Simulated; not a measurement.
**TaN+ (doublet): trial inputs and their diagnosis**

3 inputs are run for TaN+ (doublet) as typed; the log has to tell whether the result can be used and what must change.

Program: an electronic-structure code, Gaussian basis. Level of theory: the settings change from run to run. These are calculated values, not measurements.

23 further runs of the same task are left out: 7 for a known fault of the program, 6 that didn't finish, 10 set aside as unsound or not needed. Runs told in other sessions of the task aren't counted.

### Step 1. The system

The geometry is a PBE0/def2-TZVP stationary point (not a proven minimum) of the parent state, kept for this charge and spin. No spin-orbit coupling is included. Elements past krypton take def2 core potentials.

2 atoms, charge 1, spin multiplicity 2.

Atoms are counted from 1 here; the program's logs count them from 0.

Bond lengths: Ta1–N2 1.681 Å.

### Step 2. Input 1

Input file in.yaml:

```yaml
crystal:
  periodic: [false, false, false]
  atoms:
    - {symbol: Ta, position_ang: [0.000000, 0.000000, 0.000000]}
    - {symbol: N, position_ang: [0.000000, 0.000000, 1.681000]}
basis:
  gaussian: {orbitals: def2-SVP}
total_charge: 1
magnetization: {spin_polarized: false, initial_magnetization: 1}
correlation: {active_space: {ras: {orbitals: [4, 1, 36], electrons: 29, max_holes: 2, max_particles: 2}, fixed_orbitals: true}}
output: {forces: true}
```

Launch:

```bash
dft run in.yaml --threads 1 --pin off --events-out ev --progress --plain --max-ram 2393MiB
```

Log:

```text
Functional definition: HF
  name "HF"
  cite "Fock, Z. Phys. 61, 126 (1930) doi:10.1007/BF01340294"
  parent pbe
  exchange = exact_x
  correlation = 0
457 factors; integrals over basis functions are off by at most 9.6e-4 eV
mean field evaluation 1: about -2977.1702 eV, gradient 1.0e2 eV
mean field evaluation 2: about -2977.1782 eV, gradient 1.0e2 eV
mean field evaluation 4: about -3002.3871 eV, gradient 2.2e1 eV
mean field evaluation 8: about -3003.7585 eV, gradient 2.6e-1 eV
mean field evaluation 16: about -3001.7533 eV, gradient 3.6e0 eV
mean field evaluation 32: about -2991.5888 eV, gradient 4.6e1 eV
mean field evaluation 64: about -3003.8492 eV, gradient 9.4e-2 eV
mean field evaluation 96: about -3003.8495 eV, gradient 1.9e-1 eV
mean field evaluation 128: about -2998.0726 eV, gradient 2.2e0 eV
mean field evaluation 160: about -3003.8428 eV, gradient 1.9e-1 eV
mean field -3003.84958400 eV, -110.3894361297 hartree, gradient 2.1e-6 eV, S^2 0.750000; 13 other end points of the search recorded, 0 dependent functions left out
reference -3003.84958400 eV, -110.3894361297 hartree; 10, 9 occupied and 36, 37 virtual orbitals, 457 factors
Error: 29 electrons in 41 orbitals form no window around the highest filled level of the reference
```

It took 1.7 s on 1 thread of Arm Neoverse V1, shared host.

Diagnosis: The run stopped with an error. The electron count of the restricted space is wrong. Fix: count the correlated electrons again.

### Step 3. Input 2

Input file in.yaml:

```yaml
crystal:
  periodic: [false, false, false]
  atoms:
    - {symbol: Ta, position_ang: [0.000000, 0.000000, 0.000000]}
    - {symbol: N, position_ang: [0.000000, 0.000000, 1.681000]}
basis:
  gaussian: {orbitals: def2-SVP}
total_charge: 1
magnetization: {spin_polarized: false, initial_magnetization: 1}
hamiltonian: {xc: r2scan}
correlation: {method: sc_nevpt2, electrons: all, active_space: {window: {electrons: 3, orbitals: 3}}}
```

Same command.

Log:

```text
Error: invalid value for `correlation.active_space`: it starts from restricted Hartree–Fock orbitals; set hamiltonian.xc: hf without magnetization.spin_polarized
```

Wall time 0.03 s (1 thread of Arm Neoverse V1, shared host).

**Diagnosis.** The run was refused. An active space is asked on a functional's orbitals. Fix: start from Hartree-Fock.

### Step 4. Input 3

Input file in.yaml:

```yaml
crystal:
  periodic: [false, false, false]
  atoms:
    - {symbol: Ta, position_ang: [0.000000, 0.000000, 0.000000]}
    - {symbol: N, position_ang: [0.000000, 0.000000, 1.681000]}
basis:
  gaussian: {orbitals: def2-SVPD}
total_charge: 1
magnetization: {spin_polarized: false, initial_magnetization: 1}
correlation: {method: sc_nevpt2, electrons: outside_noble_gas, active_space: {window: {electrons: 3, orbitals: 3}, states: [{multiplicity: 2, irrep: E1u, weights: [1]}]}}
scf: {lower_state_search: off}
```

Launched as before.

Log:

```text
Functional definition: HF
  name "HF"
  cite "Fock, Z. Phys. 61, 126 (1930) doi:10.1007/BF01340294"
  parent pbe
  exchange = exact_x
  correlation = 0
these checks for a lower state are left out or cut short: stability, starts, cluster_reference, orbital_swaps, neighbouring_geometries, increment
939 factors; integrals over basis functions are off by at most 1.7e-7 eV
mean field evaluation 1: about -2977.1762 eV, gradient 1.0e2 eV
mean field evaluation 2: about -2977.3091 eV, gradient 1.0e2 eV
mean field evaluation 4: about -3002.4965 eV, gradient 2.1e1 eV
mean field evaluation 8: about -3003.8694 eV, gradient 9.6e-1 eV
mean field evaluation 16: about -3003.8760 eV, gradient 4.7e-6 eV
mean field -3003.87597179 eV, -110.3904058632 hartree, gradient 4.7e-6 eV, S^2 0.750000; 0 other end points of the search recorded, 0 dependent functions left out
reference -3003.87597179 eV, -110.3904058632 hartree; 10, 9 occupied and 45, 46 virtual orbitals, 939 factors
Error: the irrep E1u is not accepted for these orbitals, which take A1, B1, B2, A2, or 1 to 4
```

Run time: 0.69 s. Hardware: 1 thread of Arm Neoverse V1, shared host.

Diagnosis: The run stopped with an error. The symmetry label isn't among those of the (sub)group in which the program labels its orbitals. Cure: name an irrep that the log lists.

### Step 5. How the runs ended

| input | level | ended | cause | time |
| --- | --- | --- | --- | --- |
| 1 | CISD/def2-SVP | stopped by an error | the electron count of the restricted space is wrong | 1.7 s |
| 2 | NEVPT2(3,3)/def2-SVP | refused | an active space is asked on a functional's orbitals | 0.03 s |
| 3 | NEVPT2(3,3)/def2-SVPD | stopped by an error | the symmetry label isn't among those of the (sub)group in which the program labels its orbitals | 0.69 s |

2 stopped by an error, 1 refused.
